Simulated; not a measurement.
# CH₆AlNSi: Born-Oppenheimer dynamics

Aim: follow CH₆AlNSi for 20 steps with a Langevin thermostat (1500 K) and see how far bonds stretch and how energy moves between motion and potential.

Computed with an electronic-structure code, Gaussian basis. Level: revPBE/def2-SVP.

### Step 1. The geometry

The structure was relaxed beforehand with PBE0-D4/def2-TZVP.

SMILES `C[SiH]1[NH][AlH]1`, 10 atoms, charge 0, spin multiplicity 1.

Atoms are counted from 1 here; the program's logs count them from 0.

Bond lengths: C1–Si2 1.873 Å, C1–H5 1.094 Å, C1–H6 1.095 Å, C1–H7 1.091 Å, Si2–N3 1.761 Å, Si2–Al4 2.305 Å, Si2–H8 1.497 Å, N3–Al4 1.778 Å, N3–H9 1.009 Å, Al4–H10 1.582 Å. Angles: Si2–C1–H5 110.2°, Si2–C1–H6 110.4°, Si2–C1–H7 111.7°, H5–C1–H6 107.5°, H5–C1–H7 108.4°, H6–C1–H7 108.5°, C1–Si2–N3 117.1°, C1–Si2–Al4 128.6°, C1–Si2–H8 106.5°, N3–Si2–Al4 49.7°, N3–Si2–H8 114.8°, Al4–Si2–H8 124.3°, Si2–N3–Al4 81.3°, Si2–N3–H9 130.4°, Al4–N3–H9 148.3°, Si2–Al4–N3 49.0°, Si2–Al4–H10 176.5°, N3–Al4–H10 134.4°.

### Step 2. The run

File in.yaml:

```yaml
crystal:
  periodic: [false, false, false]
  atoms:
    - {symbol: C, position_ang: [-1.630855, 0.260847, -0.357983]}
    - {symbol: Si, position_ang: [-0.001103, -0.638207, -0.150364]}
    - {symbol: N, position_ang: [1.158135, 0.051937, 0.981214]}
    - {symbol: Al, position_ang: [2.133650, 0.155742, -0.501475]}
    - {symbol: H, position_ang: [-2.188659, -0.158556, -1.200090]}
    - {symbol: H, position_ang: [-2.248134, 0.142718, 0.538310]}
    - {symbol: H, position_ang: [-1.482648, 1.326794, -0.539177]}
    - {symbol: H, position_ang: [-0.336030, -2.076446, 0.092303]}
    - {symbol: H, position_ang: [1.093461, 0.196982, 1.977779]}
    - {symbol: H, position_ang: [3.585182, 0.687089, -0.837517]}
basis:
  gaussian: {orbitals: def2-SVP}
magnetization: {spin_polarized: true, initial_magnetization: 0}
hamiltonian: {xc: {name: revPBE}}
md: {timestep: 0.5 fs, n_steps: 20, ensemble: nvt_langevin, temperature: 1500, initial_velocities: maxwell_boltzmann, friction: 0.01, seed: 960}
```

On the command line:

```sh
$ dft run in.yaml --threads 2 --pin off --events-out ev --progress --plain --max-ram 4352MiB
```

The program printed, cut to the lines that bear on the results:

```text
Functional definition: revPBE
  name "revPBE"
  cite "Zhang & Yang, Phys. Rev. Lett. 80, 890 (1998) doi:10.1103/PhysRevLett.80.890"
  cite "Perdew, Burke & Ernzerhof, Phys. Rev. Lett. 77, 3865 (1996) doi:10.1103/PhysRevLett.77.3865"
[...]
1067 factors; their error is unknown
[...]
mean field -17089.08939422 eV, -628.0124518368 hartree, gradient 5.9e-5 eV, S^2 0.000000; 0 other end points of the search recorded, 0 dependent functions left out
[...]
reference -17089.08944607 eV, -628.0124537424 hartree; 23, 23 occupied and 71, 71 virtual orbitals, 1067 factors
md step     0: t =     0.00 fs  T =  1350.0 K  F+E_penalty+E_count = -17089.08939422 eV  E_kin = 1.745010 eV  (30 SCF iters)
[...]
md step     5: t =     2.50 fs  T =  1160.1 K  F+E_penalty+E_count = -17088.61582761 eV  E_kin = 1.499497 eV  (31 SCF iters)
[...]
md step    10: t =     5.00 fs  T =   982.8 K  F+E_penalty+E_count = -17088.30380625 eV  E_kin = 1.270368 eV  (33 SCF iters)
[...]
md step    15: t =     7.50 fs  T =   731.9 K  F+E_penalty+E_count = -17088.11389090 eV  E_kin = 0.946004 eV  (33 SCF iters)
[...]
md step    19: t =     9.50 fs  T =   746.4 K  F+E_penalty+E_count = -17088.00686762 eV  E_kin = 0.964742 eV  (34 SCF iters)
[...]
md step    20: t =    10.00 fs  T =   796.7 K  F+E_penalty+E_count = -17088.07351214 eV  E_kin = 1.029870 eV  (41 SCF iters)
Total energy: -17088.07356340 eV, -627.9751207426 hartree
Atom 0 at    -1.578080     0.250355    -0.329887 Å, force    -2.662023    -3.843216    -0.208260 eV/Å
Atom 1 at    -0.046688    -0.693996    -0.121518 Å, force     2.495242     0.287568     0.067283 eV/Å
Atom 2 at     1.166943     0.190639     0.958614 Å, force    -0.904708    -0.468183    -1.371782 eV/Å
Atom 3 at     2.145420     0.218663    -0.518300 Å, force     0.630173    -0.086893    -0.368459 eV/Å
Atom 4 at    -1.976826    -0.069208    -1.326368 Å, force    -0.140148     0.335740     0.111452 eV/Å
Atom 5 at    -2.323512    -0.231213     0.400699 Å, force     0.466520     0.351482    -0.543642 eV/Å
Atom 6 at    -1.726637     1.261766    -0.197851 Å, force     0.341555     3.080589     0.221839 eV/Å
Atom 7 at    -0.233806    -2.142476     0.409654 Å, force    -0.179578     0.589687    -0.395317 eV/Å
Atom 8 at     0.991496    -0.283558     1.795691 Å, force     0.322407    -0.187348     2.770793 eV/Å
Atom 9 at     3.740785     0.595333    -0.487111 Å, force    -0.369441    -0.059425    -0.283906 eV/Å
Dipole moment:    -0.259182    -0.092077     0.027256 e Å
```

Wall time 45 s (2 threads of Arm Neoverse V2, shared host).

### Step 3. The trajectory

Every 1 steps, with energies from the start:

| time (fs) | T (K) | potential (meV) | C1–H6 (Å) |
| --- | --- | --- | --- |
| 0.0 | 1350 | 0.0 | 1.095 |
| 0.5 | 1384 | 41.4 | 1.066 |
| 1.0 | 1365 | 138.4 | 1.042 |
| 1.5 | 1358 | 267.2 | 1.025 |
| 2.0 | 1237 | 385.7 | 1.021 |
| 2.5 | 1160 | 473.6 | 1.029 |
| 3.0 | 1131 | 538.3 | 1.047 |
| 3.5 | 1080 | 594.9 | 1.074 |
| 4.0 | 1052 | 656.6 | 1.106 |
| 4.5 | 999 | 724.4 | 1.142 |
| 5.0 | 983 | 785.6 | 1.176 |
| 5.5 | 927 | 827.0 | 1.205 |
| 6.0 | 854 | 856.6 | 1.227 |
| 6.5 | 788 | 887.3 | 1.243 |
| 7.0 | 799 | 923.0 | 1.250 |
| 7.5 | 732 | 975.5 | 1.250 |
| 8.0 | 694 | 1035.9 | 1.243 |
| 8.5 | 683 | 1086.0 | 1.228 |
| 9.0 | 636 | 1107.9 | 1.208 |
| 9.5 | 746 | 1082.5 | 1.181 |
| 10.0 | 797 | 1015.9 | 1.149 |

Positions (Å) and forces (eV/Å) at 10.0 fs:

```xyz
10

C    -1.578    0.250   -0.330   -2.662   -3.843   -0.208
Si   -0.047   -0.694   -0.122    2.495    0.288    0.067
N     1.167    0.191    0.959   -0.905   -0.468   -1.372
Al    2.145    0.219   -0.518    0.630   -0.087   -0.368
H    -1.977   -0.069   -1.326   -0.140    0.336    0.111
H    -2.324   -0.231    0.401    0.467    0.351   -0.544
H    -1.727    1.262   -0.198    0.342    3.081    0.222
H    -0.234   -2.142    0.410   -0.180    0.590   -0.395
H     0.991   -0.284    1.796    0.322   -0.187    2.771
H     3.741    0.595   -0.487   -0.369   -0.059   -0.284
```

### Step 4. What came out

```
                         quantity                          value
                           length             20 steps of 0.5 fs
temperature, first and last frame                    1350, 797 K
         temperature, second half  mean 785 K, from 636 to 983 K
           swing of the potential                       1108 meV
                   range of C1–H6               1.021 to 1.250 Å
```

From 1350 K at the start the temperature swings between 636 and 1384 K: with 10 atoms it has no steady value yet; starting near a minimum, about half of the kinetic energy flows into the potential. C1–H6 swings most, by 0.23 Å; no bond breaks. A run of 10 fs gives no averages.
